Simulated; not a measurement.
# BGeC (doublet): wave-function methods side by side at a displaced geometry (v1), cc-pVDZ, part 2 of 2

Gaussian basis; cc-pVDZ, core rule «outside noble gas», up to 16 orbitals frozen. The steps go on from the part before.

## 6. CISD

in.yaml reads:

```yaml
crystal:
  periodic: [false, false, false]
  atoms:
    - {symbol: B, position_ang: [-0.015433, -0.009008, 1.889775]}
    - {symbol: Ge, position_ang: [-0.016266, -0.025151, -0.010480]}
    - {symbol: C, position_ang: [0.031698, 0.034159, -1.879295]}
basis:
  gaussian: {orbitals: cc-pVDZ}
magnetization: {spin_polarized: false, initial_magnetization: 1}
correlation: {active_space: {ras: {orbitals: [5, 1, 33], electrons: 11, max_holes: 2, max_particles: 2}, fixed_orbitals: true}}
```

Launch:

```bash
> dft run in.yaml --threads 1 --pin off --events-out ev --progress --plain --max-ram 2393MiB
```

Output, cut to the lines that bear on the results:

```text
Functional definition: HF
  name "HF"
  cite "Fock, Z. Phys. 61, 126 (1930) doi:10.1007/BF01340294"
  parent pbe
[...]
595 factors; integrals over basis functions are off by at most 1.0e-3 eV
[...]
mean field -58164.98534886 eV, -2137.5237859275 hartree, gradient 3.5e-10 eV, S^2 0.750000; 20 other end points of the search recorded, 0 dependent functions left out
reference -58164.98534886 eV, -2137.5237859275 hartree; 22, 21 occupied and 33, 34 virtual orbitals, 595 factors
state -58171.77831433 eV, -2137.7734228043 hartree
Total energy: -58171.77831433 eV, -2137.7734228043 hartree
```

It took 16 s on 1 thread of Arm Neoverse V2, shared host.

From the report: 38,402 determinants.

## 7. CCSDT(Q) on ROHF

Edit in.yaml of step 6 so:

```diff
@@ -9,2 +9,2 @@
 magnetization: {spin_polarized: false, initial_magnetization: 1}
-correlation: {active_space: {ras: {orbitals: [5, 1, 33], electrons: 11, max_holes: 2, max_particles: 2}, fixed_orbitals: true}}
+correlation: {method: ccsdt_q, electrons: outside_noble_gas}
```

The command is unchanged.

Output, cut to the lines that bear on the results:

```text
Functional definition: HF
  name "HF"
  cite "Fock, Z. Phys. 61, 126 (1930) doi:10.1007/BF01340294"
  parent pbe
[...]
1033 factors; integrals over basis functions are off by at most 1.9e-7 eV
[...]
mean field -58164.98543412 eV, -2137.5237890608 hartree, gradient 2.9e-6 eV, S^2 0.750000; 32 other end points of the search recorded, 0 dependent functions left out
[...]
determinant -58164.98543412 eV, -2137.5237890608 hartree, with singles and doubles -58172.91089254 eV, -2137.8150442856 hartree
determinant -58164.98428888 eV, -2137.5237469738 hartree, with singles and doubles -58172.91150815 eV, -2137.8150669088 hartree
determinant -58164.84124180 eV, -2137.5184900909 hartree, with singles and doubles -58172.94376473 eV, -2137.8162523163 hartree
determinant -58164.84105296 eV, -2137.5184831510 hartree, with singles and doubles -58172.94400035 eV, -2137.8162609751 hartree
[...]
determinant -58164.46123248 eV, -2137.5045250059 hartree, with singles and doubles -58173.29328907 eV, -2137.8290970989 hartree
determinant -58164.46123248 eV, -2137.5045250059 hartree, with singles and doubles -58173.35334545 eV, -2137.8313041303 hartree
[...]
unrestricted determinant -58167.05806803 eV, -2137.5999569521 hartree, S^2 2.4681
16 core orbitals not correlated: weight in the atoms' cores, before any rotation towards them, 0.998 or more for the frozen orbitals, at most 0.002 for the correlated occupied ones
reference -58163.53341117 eV, -2137.4704282014 hartree; 6, 5 occupied and 33, 34 virtual orbitals, 1033 factors
second order -10.43204778 eV of doubles, -0.23947701 eV of singles
cycle   1  -8.35927046 eV  change    6.1e-1 eV  update   2.6e-1
[...]
cycle  51  -10.88900572 eV  change   -4.0e-7 eV  update   8.1e-7
perturbative correction -0.28520643 eV, -0.0104811431 hartree
WARN: these amplitudes may be one of several solutions (largest doubles amplitude 0.23, level shift 3.84 eV)
Total energy: -58174.70762332 eV, -2137.8810729239 hartree
```

Run time: 3 min. Hardware: 1 thread of Arm Neoverse V2, shared host; peak memory 0.83 GiB.

From the report: correlation -11.1742 eV; T1 0.096; largest double amplitude 0.23. The report flags that the cluster equations may have other roots.

## 8. CCSDT(Q) on UHF

Edit in.yaml of step 7 so:

```diff
@@ -8,3 +8,3 @@
   gaussian: {orbitals: cc-pVDZ}
-magnetization: {spin_polarized: false, initial_magnetization: 1}
+magnetization: {spin_polarized: true, initial_magnetization: 1}
 correlation: {method: ccsdt_q, electrons: outside_noble_gas}
```

Same command.

Output, cut to the lines that bear on the results:

```text
Functional definition: HF
  name "HF"
  cite "Fock, Z. Phys. 61, 126 (1930) doi:10.1007/BF01340294"
  parent pbe
[...]
1033 factors; integrals over basis functions are off by at most 1.9e-7 eV
[...]
mean field -58167.05806803 eV, -2137.5999569521 hartree, gradient 1.9e-6 eV, S^2 2.468054; 46 other end points of the search recorded, 0 dependent functions left out
determinant -58167.05806803 eV, -2137.5999569521 hartree, with singles and doubles -58173.64194187 eV, -2137.8419098529 hartree
determinant -58166.98473159 eV, -2137.5972618878 hartree, with singles and doubles -58173.38495614 eV, -2137.8324658015 hartree
determinant -58166.29851001 eV, -2137.5720437098 hartree, with singles and doubles -58172.76477504 eV, -2137.8096745666 hartree
determinant -58166.28639617 eV, -2137.5715985341 hartree, with singles and doubles -58173.12830308 eV, -2137.8230339754 hartree
[...]
determinant -58166.09471932 eV, -2137.5645545400 hartree, with singles and doubles -58173.44296415 eV, -2137.8345975567 hartree
determinant -58165.95860134 eV, -2137.5595522965 hartree, with singles and doubles -58173.41084325 eV, -2137.8334171352 hartree
determinant -58164.54407315 eV, -2137.5075693441 hartree, with singles and doubles -58173.28290554 eV, -2137.8287155111 hartree
16 core orbitals not correlated: weight in the atoms' cores, before any rotation towards them, 0.998 or more for the frozen orbitals, at most 0.001 for the correlated occupied ones
reference -58167.05806803 eV, -2137.5999569521 hartree; 6, 5 occupied and 33, 34 virtual orbitals, 1033 factors
second order -5.35892863 eV of doubles, -0.00000000 eV of singles
cycle   1  -5.95776738 eV  change   -6.0e-1 eV  update   1.4e-1
[...]
cycle  45  -7.42646578 eV  change   -4.3e-8 eV  update   1.7e-7
perturbative correction -0.20936320 eV, -0.0076939558 hartree
Total energy: -58174.69389702 eV, -2137.8805684915 hartree
```

Run time: 2.4 min. Hardware: 1 thread of Arm Neoverse V2, shared host; peak memory 0.4 GiB.

From the report: ⟨S²⟩ of the determinant 2.468 (pure doublet: 0.75); correlation -7.6358 eV; T1 0.133; largest double amplitude 0.18. The determinant is far from a pure spin state, so its energy mixes those of several spin states (harmless only where they are near-degenerate, as at dissociation).

## 9. CASSCF and MRCISD+Q, 9 electrons in 9 orbitals

Edit in.yaml of step 8 so:

```diff
@@ -8,3 +8,3 @@
   gaussian: {orbitals: cc-pVDZ}
-magnetization: {spin_polarized: true, initial_magnetization: 1}
-correlation: {method: ccsdt_q, electrons: outside_noble_gas}
+magnetization: {spin_polarized: false, initial_magnetization: 1}
+correlation: {method: fic_mrcisd_q, electrons: outside_noble_gas, active_space: {window: {electrons: 9, orbitals: 9}}}
```

Same command.

Output, cut to the lines that bear on the results:

```text
Functional definition: HF
  name "HF"
  cite "Fock, Z. Phys. 61, 126 (1930) doi:10.1007/BF01340294"
  parent pbe
[...]
595 factors; integrals over basis functions are off by at most 1.0e-3 eV
[...]
mean field -58164.98534886 eV, -2137.5237859275 hartree, gradient 1.4e-6 eV, S^2 0.750000; 20 other end points of the search recorded, 0 dependent functions left out
reference -58164.98534886 eV, -2137.5237859275 hartree; 22, 21 occupied and 33, 34 virtual orbitals, 595 factors
state -58169.18372353 eV, -2137.6780733510 hartree
contracted CI cycle   1: correlation 0.00000000 eV, 0.0000000000 hartree, residual 1.59e1 eV
contracted CI cycle   2: correlation -4.59444833 eV, -0.1688428618 hartree, residual 3.27e0 eV
contracted CI cycle   3: correlation -4.79357577 eV, -0.1761606605 hartree, residual 9.06e-1 eV
contracted CI cycle   4: correlation -4.81022698 eV, -0.1767725812 hartree, residual 3.58e-1 eV
contracted CI cycle   5: correlation -4.81284414 eV, -0.1768687598 hartree, residual 1.42e-1 eV
contracted CI cycle   6: correlation -4.81326209 eV, -0.1768841192 hartree, residual 5.25e-2 eV
contracted CI cycle   7: correlation -4.81331587 eV, -0.1768860958 hartree, residual 1.83e-2 eV
contracted CI cycle   8: correlation -4.81332235 eV, -0.1768863338 hartree, residual 5.99e-3 eV
contracted CI cycle   9: correlation -4.81332307 eV, -0.1768863602 hartree, residual 2.09e-3 eV
contracted CI cycle  10: correlation -4.81332316 eV, -0.1768863634 hartree, residual 7.42e-4 eV
state -58169.18372353 eV, -2137.6780733510 hartree; corrected -58174.53407831 eV, -2137.8746952625 hartree
Total energy: -58174.53407831 eV, -2137.8746952625 hartree
```

It took 78 s on 1 thread of Arm Neoverse V2, shared host; peak memory 0.47 GiB.

From the report: 15,876 determinants; active occupations 1.97, 1.88, 1.82, 1.74, 1.04, 0.25, 0.19, 0.07, 0.04.

## 10. CASSCF and NEVPT2, 9 electrons in 9 orbitals

Edit in.yaml of step 9 so:

```diff
@@ -9,2 +9,2 @@
 magnetization: {spin_polarized: false, initial_magnetization: 1}
-correlation: {method: fic_mrcisd_q, electrons: outside_noble_gas, active_space: {window: {electrons: 9, orbitals: 9}}}
+correlation: {method: sc_nevpt2, electrons: outside_noble_gas, active_space: {window: {electrons: 9, orbitals: 9}}}
```

Launched as before.

Output, cut to the lines that bear on the results:

```text
Functional definition: HF
  name "HF"
  cite "Fock, Z. Phys. 61, 126 (1930) doi:10.1007/BF01340294"
  parent pbe
[...]
595 factors; integrals over basis functions are off by at most 1.0e-3 eV
[...]
mean field -58164.98534886 eV, -2137.5237859275 hartree, gradient 1.4e-6 eV, S^2 0.750000; 20 other end points of the search recorded, 0 dependent functions left out
reference -58164.98534886 eV, -2137.5237859275 hartree; 22, 21 occupied and 33, 34 virtual orbitals, 595 factors
state -58169.18372353 eV, -2137.6780733510 hartree
state -58169.18372353 eV, -2137.6780733510 hartree; corrected -58173.45330884 eV, -2137.8349777168 hartree
Total energy: -58173.45330884 eV, -2137.8349777168 hartree
```

Wall time 75 s (1 thread of Arm Neoverse V2, shared host).

From the report: 15,876 determinants; active occupations 1.97, 1.88, 1.82, 1.74, 1.04, 0.25, 0.19, 0.07, 0.04.

## 11. The ladder

No level here is safe as a reference; RCCSDT(Q) serves as a yardstick only. Rows without a time come out of other runs: HF, MP2 and CCSD of CCSD(T), CCSDT of CCSDT(Q), CASSCF and MRCISD of the multireference runs.

Differences are taken before rounding.

| method | energy from the lowest RHF (meV) | from RCCSDT(Q) (meV) | time |
| --- | --- | --- | --- |
| UHF | -2072.6 | +7649.7 |  |
| RMP2 | -9219.5 | +502.8 |  |
| UMP2 | -7431.5 | +2290.7 |  |
| RCCSD | -8238.0 | +1484.3 |  |
| UCCSD | -8720.6 | +1001.7 |  |
| RCCSD(T) | -9513.5 | +208.8 | 71 s |
| UCCSD(T) | -9242.1 | +480.2 | 71 s |
| BCCD(T) | -9554.2 | +168.1 | 73 s |
| RCCSDT | -9437.1 | +285.2 |  |
| UCCSDT | -9499.2 | +223.1 |  |
| RCCSDT(Q) | -9722.3 | 0 | 3 min |
| UCCSDT(Q) | -9708.5 | +13.7 | 2.4 min |
| CASSCF frontier | -4198.4 | +5523.9 |  |
| NEVPT2 frontier | -8468.0 | +1254.3 | 75 s |
| MRCISD frontier | -9011.7 | +710.6 |  |
| MRCISD+Q frontier | -9548.7 | +173.5 | 78 s |

Among the levels timed on like hardware and quicker than the yardstick, those that no quicker one beats, quickest first: RCCSD(T) (71 s, +208.8 meV); BCCD(T) (73 s, +168.1 meV); UCCSDT(Q) (2.4 min, +13.7 meV).

Not comparable, so not listed: CISD (they don't share determinant, frozen orbitals or solution with the rows shown, or repeat one).

Left out of the table: RHF (another determinant or state than the rows shown).

The program flags RCCSD(T), BCCD(T), RCCSDT(Q) as in doubt (see the logs), so the zero of the table is itself unsure.

## 12. Results

What follows sums up all 2 parts.

| quantity | value |
| --- | --- |
| RCCSDT(Q) below the RHF energy | -9.7223 eV |
| RMP2 from RCCSDT(Q) | +502.8 meV |
| UMP2 from RCCSDT(Q) | +2290.7 meV |
| RCCSD from RCCSDT(Q) | +1484.3 meV |
| RCCSD(T) from RCCSDT(Q) | +208.8 meV |
| UCCSD(T) from RCCSDT(Q) | +480.2 meV |
| UCCSDT(Q) from RCCSDT(Q) | +13.7 meV |
| NEVPT2 frontier from RCCSDT(Q) | +1254.3 meV |
| MRCISD+Q frontier from RCCSDT(Q) | +173.5 meV |
| T1 diagnostic | 0.087 |

RCCSD(T) misses by +208.8 meV, 2.1 % of the correlation energy. CCSD(T) misses by +208.8 meV on the restricted determinant and by +480.2 meV on the unrestricted one; the two need not hold the same state or core. Coupled cluster took another determinant than the lowest Hartree-Fock one. Warnings: spin contamination; coupled cluster took another determinant than the lowest; large T1 diagnostic.
